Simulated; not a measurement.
# CH6B3F: one molecule under many settings

Aim: run CH6B3F under a spread of inputs, and see what each costs and gives.

The runs use an electronic-structure code, Gaussian basis; the settings change from run to run.

### Step 1. The relaxed structure

The structure was relaxed beforehand with PBE0-D4 in a triple-zeta def2 set.

SMILES `BCB(B)F`, 11 atoms, charge 0, spin multiplicity 1.

Atoms are counted from 1 here; the program's logs count them from 0.

Bond lengths: B1–C2 1.547 Å, B1–H6 1.197 Å, B1–H7 1.196 Å, C2–B3 1.581 Å, C2–H8 1.097 Å, C2–H9 1.093 Å, B3–B4 1.679 Å, B3–F5 1.336 Å, B4–H10 1.199 Å, B4–H11 1.198 Å. Angles: C2–B1–H6 120.7°, C2–B1–H7 120.5°, H6–B1–H7 118.8°, B1–C2–B3 108.0°, B1–C2–H8 111.0°, B1–C2–H9 112.4°, B3–C2–H8 104.4°, B3–C2–H9 109.4°, H8–C2–H9 111.2°, C2–B3–B4 121.9°, C2–B3–F5 117.2°, B4–B3–F5 120.9°, B3–B4–H10 121.6°, B3–B4–H11 122.0°, H10–B4–H11 116.3°.

### Step 2. SVWN5/ANO-RCC-VTZP

Options: charge +1, multiplicity 2.

in.yaml reads:

```yaml
crystal:
  periodic: [false, false, false]
  atoms:
    - {symbol: B, position_ang: [-1.207899, 0.756955, -1.081475]}
    - {symbol: C, position_ang: [-0.112720, -0.324228, -0.919237]}
    - {symbol: B, position_ang: [0.830959, 0.110016, 0.272476]}
    - {symbol: B, position_ang: [0.734460, -0.607569, 1.786945]}
    - {symbol: F, position_ang: [1.720036, 1.075904, 0.026485]}
    - {symbol: H, position_ang: [-2.272693, 0.632710, -0.548054]}
    - {symbol: H, position_ang: [-0.986903, 1.755733, -1.701493]}
    - {symbol: H, position_ang: [0.547861, -0.349293, -1.794900]}
    - {symbol: H, position_ang: [-0.530191, -1.312898, -0.710279]}
    - {symbol: H, position_ang: [-0.035084, -0.216825, 2.618804]}
    - {symbol: H, position_ang: [1.377475, -1.577503, 2.071426]}
basis:
  gaussian: {orbitals: ANO-RCC-VTZP}
total_charge: 1
magnetization: {spin_polarized: true, initial_magnetization: 1}
hamiltonian: {xc: {name: SVWN5}}
```

Started as:

```sh
$ dft run in.yaml --threads 2 --pin off --events-out ev --progress --plain --max-ram 4352MiB
```

What it wrote:

```text
Functional definition: SVWN5
  name "SVWN5"
  cite "Dirac, Proc. Camb. Phil. Soc. 26, 376 (1930) doi:10.1017/S0305004100016108"
  cite "Slater, Phys. Rev. 81, 385 (1951) doi:10.1103/PhysRev.81.385"
  cite "Vosko, Wilk & Nusair, Can. J. Phys. 58, 1200 (1980) doi:10.1139/p80-159"
  exchange = slater_x
  correlation = vwn5_c
1590 factors; their error is unknown
mean field evaluation 1: about -5807.1149 eV, gradient 6.4e1 eV
mean field evaluation 2: about -5726.5678 eV, gradient 1.4e2 eV
mean field evaluation 4: about -5822.3653 eV, gradient 1.9e1 eV
mean field evaluation 8: about -5824.2028 eV, gradient 4.8e0 eV
mean field evaluation 16: about -5824.4568 eV, gradient 2.4e-2 eV
mean field evaluation 32: about -5824.3010 eV, gradient 3.6e0 eV
mean field -5824.45680597 eV, -214.0448396606 hartree, gradient 8.4e-6 eV, S^2 0.751127; 5 other end points of the search recorded, 0 dependent functions left out
reference -5824.45685478 eV, -214.0448414545 hartree; 18, 17 occupied and 216, 217 virtual orbitals, 1590 factors
Total energy: -5824.45685478 eV, -214.0448414545 hartree
Relativity: scalar
```

Wall time 15 s (2 threads of Arm Neoverse V1, shared host); peak memory 0.58 GiB.

⟨S²⟩ 0.751.

### Step 3. r2SCAN/def2-mTZVPP

Changes to in.yaml since step 2:

```diff
@@ -15,5 +15,3 @@
 basis:
-  gaussian: {orbitals: ANO-RCC-VTZP}
-total_charge: 1
-magnetization: {spin_polarized: true, initial_magnetization: 1}
-hamiltonian: {xc: {name: SVWN5}}
+  gaussian: {orbitals: def2-mTZVPP}
+hamiltonian: {xc: {name: r2SCAN}}
```

Launched as before.

What it wrote:

```text
Functional definition: r2SCAN
  name "r2SCAN"
  cite "Furness, Kaplan, Ning, Perdew & Sun, J. Phys. Chem. Lett. 11, 8208 (2020) doi:10.1021/acs.jpclett.0c02405"
  cite "Furness, Kaplan, Ning, Perdew & Sun, J. Phys. Chem. Lett. 11, 9248 (2020) doi:10.1021/acs.jpclett.0c03077"
  parent r2scan
  parameter k0 = 0.174
  parameter k1 = 0.065
  parameter a1 = 4.9479
  exchange = r2scan_x(k0 = k0, k1 = k1, a1 = a1)
  correlation = r2scan_c
1206 factors; their error is unknown
mean field evaluation 1: about -5871.7764 eV, gradient 5.7e1 eV
mean field evaluation 2: about -5866.2554 eV, gradient 7.0e1 eV
mean field evaluation 4: about -5879.1676 eV, gradient 2.6e0 eV
mean field evaluation 8: about -5879.1664 eV, gradient 2.4e-1 eV
mean field evaluation 16: about -5879.1665 eV, gradient 1.6e-5 eV
mean field -5879.16651404 eV, -216.0553843487 hartree, gradient 1.6e-5 eV, S^2 0.000000; 0 other end points of the search recorded, 0 dependent functions left out
reference -5879.16653126 eV, -216.0553849815 hartree; 18, 18 occupied and 112, 112 virtual orbitals, 1206 factors
Total energy: -5879.16653126 eV, -216.0553849815 hartree
```

It took 2.9 s on 2 threads of Arm Neoverse V1, shared host.

### Step 4. PBE0/def2-mTZVPP

This run has charge -1, multiplicity 2, coordinates scaled by 0.96, D3(BJ) with three-body dispersion.

in.yaml reads:

```yaml
crystal:
  periodic: [false, false, false]
  atoms:
    - {symbol: B, position_ang: [-1.159583, 0.726676, -1.038216]}
    - {symbol: C, position_ang: [-0.108211, -0.311259, -0.882468]}
    - {symbol: B, position_ang: [0.797720, 0.105615, 0.261577]}
    - {symbol: B, position_ang: [0.705082, -0.583266, 1.715467]}
    - {symbol: F, position_ang: [1.651235, 1.032867, 0.025426]}
    - {symbol: H, position_ang: [-2.181785, 0.607401, -0.526132]}
    - {symbol: H, position_ang: [-0.947427, 1.685503, -1.633433]}
    - {symbol: H, position_ang: [0.525946, -0.335321, -1.723104]}
    - {symbol: H, position_ang: [-0.508983, -1.260382, -0.681868]}
    - {symbol: H, position_ang: [-0.033680, -0.208152, 2.514052]}
    - {symbol: H, position_ang: [1.322376, -1.514403, 1.988569]}
basis:
  gaussian: {orbitals: def2-mTZVPP}
total_charge: -1
magnetization: {spin_polarized: true, initial_magnetization: 1}
hamiltonian: {xc: {name: PBE0}, dispersion: d3bjatm}
```

Launched as before.

What it wrote:

```text
Functional definition: PBE0
  name "PBE0"
  cite "Adamo & Barone, J. Chem. Phys. 110, 6158 (1999) doi:10.1063/1.478522"
  cite "Perdew, Burke & Ernzerhof, Phys. Rev. Lett. 77, 3865 (1996) doi:10.1103/PhysRevLett.77.3865"
  parent pbe
  parameter a = 0.25
  parameter kappa = 0.804
  parameter beta = 0.06672455060314922
  exchange = (1 - a)*pbe_x(kappa = kappa, mu = beta*pi^2/3) + a*exact_x
  correlation = pbe_c(beta = beta)
1217 factors; their error is unknown
mean field evaluation 1: about -5869.6212 eV, gradient 3.3e1 eV
mean field evaluation 2: about -5866.8556 eV, gradient 4.0e1 eV
mean field evaluation 4: about -5875.2069 eV, gradient 4.5e0 eV
mean field evaluation 8: about -5875.3403 eV, gradient 2.3e-1 eV
mean field evaluation 16: about -5875.3437 eV, gradient 8.5e-4 eV
mean field -5875.34373081 eV, -215.9148996562 hartree, gradient 2.7e-5 eV, S^2 0.756917; 2 other end points of the search recorded, 0 dependent functions left out
reference -5875.34377340 eV, -215.9149012213 hartree; 19, 18 occupied and 111, 112 virtual orbitals, 1217 factors
Total energy: -5875.50877587 eV, -215.9209649505 hartree
```

Run time: 4.4 s. Hardware: 2 threads of Arm Neoverse V1, shared host.

⟨S²⟩ 0.757.

### Step 5. RPBE/def2-TZVP

Options: multiplicity 3.

in.yaml reads:

```yaml
crystal:
  periodic: [false, false, false]
  atoms:
    - {symbol: B, position_ang: [-1.207899, 0.756955, -1.081475]}
    - {symbol: C, position_ang: [-0.112720, -0.324228, -0.919237]}
    - {symbol: B, position_ang: [0.830959, 0.110016, 0.272476]}
    - {symbol: B, position_ang: [0.734460, -0.607569, 1.786945]}
    - {symbol: F, position_ang: [1.720036, 1.075904, 0.026485]}
    - {symbol: H, position_ang: [-2.272693, 0.632710, -0.548054]}
    - {symbol: H, position_ang: [-0.986903, 1.755733, -1.701493]}
    - {symbol: H, position_ang: [0.547861, -0.349293, -1.794900]}
    - {symbol: H, position_ang: [-0.530191, -1.312898, -0.710279]}
    - {symbol: H, position_ang: [-0.035084, -0.216825, 2.618804]}
    - {symbol: H, position_ang: [1.377475, -1.577503, 2.071426]}
basis:
  gaussian: {orbitals: def2-TZVP}
magnetization: {spin_polarized: true, initial_magnetization: 2}
hamiltonian: {xc: {name: RPBE}}
output: {forces: true}
```

Same command.

What it wrote, cut to the lines that bear on the results:

```text
Functional definition: RPBE
  name "RPBE"
  cite "Hammer, Hansen & Nørskov, Phys. Rev. B 59, 7413 (1999) doi:10.1103/PhysRevB.59.7413"
  cite "Perdew, Burke & Ernzerhof, Phys. Rev. Lett. 77, 3865 (1996) doi:10.1103/PhysRevLett.77.3865"
[...]
1107 factors; their error is unknown
[...]
mean field -5879.41169008 eV, -216.0643944019 hartree, gradient 2.8e-5 eV, S^2 2.005216; 6 other end points of the search recorded, 0 dependent functions left out
[...]
reference -5879.41174626 eV, -216.0643964665 hartree; 19, 17 occupied and 172, 174 virtual orbitals, 1107 factors
Total energy: -5879.41174626 eV, -216.0643964665 hartree
Atom 0 at    -1.207899     0.756955    -1.081475 Å, force    -0.594704     0.731405     0.225998 eV/Å
Atom 1 at    -0.112720    -0.324228    -0.919237 Å, force    -0.470257    -1.128930    -0.014762 eV/Å
Atom 2 at     0.830959     0.110016     0.272476 Å, force     0.540793     1.470578    -0.995998 eV/Å
Atom 3 at     0.734460    -0.607569     1.786945 Å, force    -0.116679    -1.214459     1.988317 eV/Å
Atom 4 at     1.720036     1.075904     0.026485 Å, force     0.150544    -0.342814     0.242708 eV/Å
Atom 5 at    -2.272693     0.632710    -0.548054 Å, force    -0.090458    -0.068595     0.064800 eV/Å
Atom 6 at    -0.986903     1.755733    -1.701493 Å, force     0.128389     0.102578    -0.172521 eV/Å
Atom 7 at     0.547861    -0.349293    -1.794900 Å, force     0.424904    -0.064845    -0.023023 eV/Å
Atom 8 at    -0.530191    -1.312898    -0.710279 Å, force    -0.072743    -0.121097    -0.143785 eV/Å
Atom 9 at    -0.035084    -0.216825     2.618804 Å, force    -0.680106     0.649436    -0.511329 eV/Å
Atom 10 at     1.377475    -1.577503     2.071426 Å, force     0.780317    -0.013257    -0.660405 eV/Å
Dipole moment:    -0.007219    -0.140137    -0.397614 e Å
```

Wall time 11 s (2 threads of Arm Neoverse V1, shared host).

Largest force 2.333 eV/Å, dipole 2.03 D, ⟨S²⟩ 2.005.

### Step 6. LC-wPBE/def2-SVP

Set apart from the defaults: charge +1, multiplicity 2, atoms shaken by 0.03 Å.

in.yaml reads:

```yaml
crystal:
  periodic: [false, false, false]
  atoms:
    - {symbol: B, position_ang: [-1.194278, 0.785620, -1.084739]}
    - {symbol: C, position_ang: [-0.117038, -0.335880, -0.856506]}
    - {symbol: B, position_ang: [0.826125, 0.116326, 0.289485]}
    - {symbol: B, position_ang: [0.707248, -0.625808, 1.756454]}
    - {symbol: F, position_ang: [1.734617, 1.059695, -0.001846]}
    - {symbol: H, position_ang: [-2.224418, 0.608432, -0.526551]}
    - {symbol: H, position_ang: [-0.957034, 1.691226, -1.706021]}
    - {symbol: H, position_ang: [0.525766, -0.344348, -1.740890]}
    - {symbol: H, position_ang: [-0.576621, -1.293372, -0.688484]}
    - {symbol: H, position_ang: [-0.084328, -0.202890, 2.610983]}
    - {symbol: H, position_ang: [1.348311, -1.560087, 2.100467]}
basis:
  gaussian: {orbitals: def2-SVP}
total_charge: 1
magnetization: {spin_polarized: true, initial_magnetization: 1}
hamiltonian: {xc: {name: LC-wPBE}}
```

Launched as before.

What it wrote, cut to the lines that bear on the results:

```text
Functional definition: LC-wPBE
  name "LC-wPBE"
  cite "Vydrov & Scuseria, J. Chem. Phys. 125, 234109 (2006) doi:10.1063/1.2409292"
  cite "Heyd & Scuseria, J. Chem. Phys. 120, 7274 (2004) doi:10.1063/1.1668634"
  cite "Ernzerhof & Perdew, J. Chem. Phys. 109, 3313 (1998) doi:10.1063/1.476928"
  cite "Perdew, Burke & Ernzerhof, Phys. Rev. Lett. 77, 3865 (1996) doi:10.1103/PhysRevLett.77.3865"
  parent pbe
[...]
1116 factors; their error is unknown
340 factors; integrals over basis functions are off by at most 3.0e-5 eV
[...]
mean field -5861.31550274 eV, -215.3993717835 hartree, gradient 6.1e-5 eV, S^2 0.759919; 2 other end points of the search recorded, 0 dependent functions left out
reference -5861.31550275 eV, -215.3993717837 hartree; 18, 17 occupied and 82, 83 virtual orbitals, 1116 factors
Total energy: -5861.31550275 eV, -215.3993717837 hartree
```

Wall time 4.1 s (2 threads of Arm Neoverse V1, shared host).

⟨S²⟩ 0.760.

### Step 7. wB97/def2-mTZVP

Set apart from the defaults: charge -1, multiplicity 2, atoms shaken by 0.15 Å.

in.yaml reads:

```yaml
crystal:
  periodic: [false, false, false]
  atoms:
    - {symbol: B, position_ang: [-1.181021, 0.784853, -1.484875]}
    - {symbol: C, position_ang: [-0.106510, -0.085585, -0.836505]}
    - {symbol: B, position_ang: [0.941474, 0.051461, 0.135786]}
    - {symbol: B, position_ang: [0.605561, -0.539835, 1.767304]}
    - {symbol: F, position_ang: [1.587238, 0.991396, 0.392375]}
    - {symbol: H, position_ang: [-2.377375, 0.330083, -0.409362]}
    - {symbol: H, position_ang: [-0.841062, 1.680245, -1.794763]}
    - {symbol: H, position_ang: [0.628094, -0.214074, -1.727276]}
    - {symbol: H, position_ang: [-0.553976, -1.419087, -0.856547]}
    - {symbol: H, position_ang: [-0.024231, -0.069139, 2.698060]}
    - {symbol: H, position_ang: [1.744715, -1.599978, 2.036347]}
basis:
  gaussian: {orbitals: def2-mTZVP}
total_charge: -1
magnetization: {spin_polarized: true, initial_magnetization: 1}
hamiltonian: {xc: {name: wB97}}
```

The command is unchanged.

What it wrote, cut to the lines that bear on the results:

```text
Functional definition: wB97
  name "wB97"
  cite "Chai & Head-Gordon, J. Chem. Phys. 128, 084106 (2008) doi:10.1063/1.2834918"
  cite "Becke, J. Chem. Phys. 107, 8554 (1997) doi:10.1063/1.475007"
[...]
  # The coefficients of nought are those of the uniform gas.
[...]
      + integral(e_c_pw_opposite_spin*poly(b97_u_opposite, 1, cos1, cos2, cos3, cos4))
1113 factors; their error is unknown
395 factors; integrals over basis functions are off by at most 1.7e-5 eV
[...]
mean field -5874.16798748 eV, -215.8716918858 hartree, gradient 6.4e-5 eV, S^2 0.754133; 0 other end points of the search recorded, 0 dependent functions left out
reference -5874.16797704 eV, -215.8716915022 hartree; 19, 18 occupied and 94, 95 virtual orbitals, 1113 factors
Total energy: -5874.16797704 eV, -215.8716915022 hartree
```

It took 11 s on 2 threads of Arm Neoverse V1, shared host.

⟨S²⟩ 0.754.

### Step 8. RPBE/def2-TZVPP

in.yaml reads:

```yaml
crystal:
  periodic: [false, false, false]
  atoms:
    - {symbol: B, position_ang: [-1.207899, 0.756955, -1.081475]}
    - {symbol: C, position_ang: [-0.112720, -0.324228, -0.919237]}
    - {symbol: B, position_ang: [0.830959, 0.110016, 0.272476]}
    - {symbol: B, position_ang: [0.734460, -0.607569, 1.786945]}
    - {symbol: F, position_ang: [1.720036, 1.075904, 0.026485]}
    - {symbol: H, position_ang: [-2.272693, 0.632710, -0.548054]}
    - {symbol: H, position_ang: [-0.986903, 1.755733, -1.701493]}
    - {symbol: H, position_ang: [0.547861, -0.349293, -1.794900]}
    - {symbol: H, position_ang: [-0.530191, -1.312898, -0.710279]}
    - {symbol: H, position_ang: [-0.035084, -0.216825, 2.618804]}
    - {symbol: H, position_ang: [1.377475, -1.577503, 2.071426]}
basis:
  gaussian: {orbitals: def2-TZVPP}
hamiltonian: {xc: {name: RPBE}}
```

The command is unchanged.

What it wrote:

```text
Functional definition: RPBE
  name "RPBE"
  cite "Hammer, Hansen & Nørskov, Phys. Rev. B 59, 7413 (1999) doi:10.1103/PhysRevB.59.7413"
  cite "Perdew, Burke & Ernzerhof, Phys. Rev. Lett. 77, 3865 (1996) doi:10.1103/PhysRevLett.77.3865"
  parameter kappa = 0.804
  parameter beta = 0.06672455060314922
  exchange = rpbe_x(kappa = kappa, mu = beta*pi^2/3)
  correlation = pbe_c(beta = beta)
1197 factors; their error is unknown
mean field evaluation 1: about -5873.1873 eV, gradient 6.3e1 eV
mean field evaluation 2: about -5859.0181 eV, gradient 8.9e1 eV
mean field evaluation 4: about -5882.6736 eV, gradient 6.8e0 eV
mean field evaluation 8: about -5882.7666 eV, gradient 1.3e-1 eV
mean field evaluation 16: about -5882.7404 eV, gradient 5.4e-4 eV
mean field -5882.74044006 eV, -216.1867237074 hartree, gradient 3.8e-5 eV, S^2 0.000000; 0 other end points of the search recorded, 0 dependent functions left out
reference -5882.74049240 eV, -216.1867256311 hartree; 18, 18 occupied and 221, 221 virtual orbitals, 1197 factors
Total energy: -5882.74049240 eV, -216.1867256311 hartree
```

Run time: 3 s. Hardware: 2 threads of Arm Neoverse V1, shared host.

### Step 9. BHLYP/cc-pVTZ

Set apart from the defaults: a point charge of 1.00 e beside it.

Changes to in.yaml since step 8:

```diff
@@ -15,3 +15,4 @@
 basis:
-  gaussian: {orbitals: def2-TZVPP}
-hamiltonian: {xc: {name: RPBE}}
+  gaussian: {orbitals: cc-pVTZ, point_charges: [{charge: 1.00, position_ang: [4.583, 0.979, 0.911]}]}
+hamiltonian: {xc: {name: BHLYP}}
+output: {forces: true}
```

The command is unchanged.

What it wrote, cut to the lines that bear on the results:

```text
Functional definition: BHLYP
  name "BHLYP"
  cite "Becke, J. Chem. Phys. 98, 1372 (1993) doi:10.1063/1.464304"
  cite "Becke, Phys. Rev. A 38, 3098 (1988) doi:10.1103/PhysRevA.38.3098"
  cite "Lee, Yang & Parr, Phys. Rev. B 37, 785 (1988) doi:10.1103/PhysRevB.37.785"
[...]
1434 factors; their error is unknown
[...]
mean field -5880.36125365 eV, -216.0992902195 hartree, gradient 4.9e-5 eV, S^2 0.000000; 0 other end points of the search recorded, 0 dependent functions left out
[...]
reference -5880.36144798 eV, -216.0992973612 hartree; 18, 18 occupied and 216, 216 virtual orbitals, 1434 factors
Total energy: -5880.36144798 eV, -216.0992973612 hartree
Atom 0 at    -1.207899     0.756955    -1.081475 Å, force    -0.522264     0.362416    -0.135810 eV/Å
Atom 1 at    -0.112720    -0.324228    -0.919237 Å, force     0.644985    -0.177220     0.390537 eV/Å
Atom 2 at     0.830959     0.110016     0.272476 Å, force    -0.832024    -0.528277    -0.207760 eV/Å
Atom 3 at     0.734460    -0.607569     1.786945 Å, force    -0.175996    -0.166749     0.277159 eV/Å
Atom 4 at     1.720036     1.075904     0.026485 Å, force     0.812576     0.308374     0.021934 eV/Å
Atom 5 at    -2.272693     0.632710    -0.548054 Å, force     0.335192     0.030343    -0.149079 eV/Å
Atom 6 at    -0.986903     1.755733    -1.701493 Å, force    -0.031596    -0.262970     0.178753 eV/Å
Atom 7 at     0.547861    -0.349293    -1.794900 Å, force    -0.249524    -0.040655     0.146825 eV/Å
Atom 8 at    -0.530191    -1.312898    -0.710279 Å, force     0.106810     0.281496    -0.118345 eV/Å
Atom 9 at    -0.035084    -0.216825     2.618804 Å, force     0.229846    -0.109917    -0.261764 eV/Å
Atom 10 at     1.377475    -1.577503     2.071426 Å, force    -0.060411     0.243786    -0.026776 eV/Å
Dipole moment:    -0.375834    -0.312359    -0.058531 e Å
```

Wall time 6 s (2 threads of Arm Neoverse V1, shared host); peak memory 0.6 GiB.

Largest force 1.007 eV/Å, dipole 2.36 D.

### Step 10. PBE0-DH/6-31G

Options: multiplicity 3, atoms shaken by 0.08 Å, relativity set to none, the search for lower states set to full.

in.yaml reads:

```yaml
crystal:
  periodic: [false, false, false]
  atoms:
    - {symbol: B, position_ang: [-1.206682, 0.748415, -1.078797]}
    - {symbol: C, position_ang: [-0.132033, -0.126557, -0.987193]}
    - {symbol: B, position_ang: [0.811114, 0.090943, 0.304259]}
    - {symbol: B, position_ang: [0.817949, -0.716770, 1.702192]}
    - {symbol: F, position_ang: [1.665863, 1.140829, 0.153304]}
    - {symbol: H, position_ang: [-2.322869, 0.671080, -0.466012]}
    - {symbol: H, position_ang: [-1.046525, 1.832639, -1.806343]}
    - {symbol: H, position_ang: [0.483294, -0.464349, -1.796807]}
    - {symbol: H, position_ang: [-0.473628, -1.192745, -0.731222]}
    - {symbol: H, position_ang: [-0.089108, -0.168263, 2.597487]}
    - {symbol: H, position_ang: [1.218308, -1.471218, 2.121154]}
basis:
  gaussian: {orbitals: 6-31G}
magnetization: {spin_polarized: true, initial_magnetization: 2}
hamiltonian: {xc: {name: PBE0-DH}, pseudopotentials: {relativity: none}}
scf: {lower_state_search: full}
```

Launched as before.

What it wrote, cut to the lines that bear on the results:

```text
Functional definition: PBE0-DH
  name "PBE0-DH"
  cite "Brémond & Adamo, J. Chem. Phys. 135, 024106 (2011) doi:10.1063/1.3604569"
  cite "Perdew, Burke & Ernzerhof, Phys. Rev. Lett. 77, 3865 (1996) doi:10.1103/PhysRevLett.77.3865"
[...]
772 factors; integrals over basis functions are off by at most 2.6e-4 eV
[...]
mean field -5862.58215728 eV, -215.4459204792 hartree, gradient 1.4e-6 eV, S^2 2.015643; 8 other end points of the search recorded, 0 dependent functions left out
5 core orbitals not correlated: weight in the atoms' cores, before any rotation towards them, 1.000 or more for the frozen orbitals, at most 0.000 for the correlated occupied ones
reference -5862.58217198 eV, -215.4459210192 hartree; 14, 12 occupied and 38, 40 virtual orbitals, 772 factors
second order -12.75556789 eV of doubles, -0.00000000 eV of singles
Total energy: -5864.17661796 eV, -215.5045158285 hartree
```

It took 10 s on 2 threads of Arm Neoverse V1, shared host.

⟨S²⟩ 2.016.

### Step 11. The runs in one table

```
             level  charge  multiplicity               geometry  functions  energy (eV)   time
SVWN5/ANO-RCC-VTZP       1             2                relaxed        234    -5824.457   15 s
r2SCAN/def2-mTZVPP       0             1                relaxed        130    -5879.167  2.9 s
  PBE0/def2-mTZVPP      -1             2                 scaled        130    -5875.509  4.4 s
    RPBE/def2-TZVP       0             3                relaxed        191    -5879.412   11 s
  LC-wPBE/def2-SVP       1             2                 shaken        100    -5861.316  4.1 s
   wB97/def2-mTZVP      -1             2                 shaken        113    -5874.168   11 s
   RPBE/def2-TZVPP       0             1                relaxed        239    -5882.740    3 s
     BHLYP/cc-pVTZ       0             1  relaxed, point charge        234    -5880.361    6 s
     PBE0-DH/6-31G       0             3                 shaken         57    -5864.177   10 s
```

### Step 12. Summary of results

| quantity | value |
| --- | --- |
| runs | 9 |
| quickest | r2SCAN/def2-mTZVPP, 2.9 s |
| slowest | SVWN5/ANO-RCC-VTZP, 15 s |
| spread of total energies, same state and geometry | 3.6 eV |

**Reading.** Run time spans a factor of 5, from r2SCAN/def2-mTZVPP to SVWN5/ANO-RCC-VTZP. The jobs differ in tasks and options as well as level. 
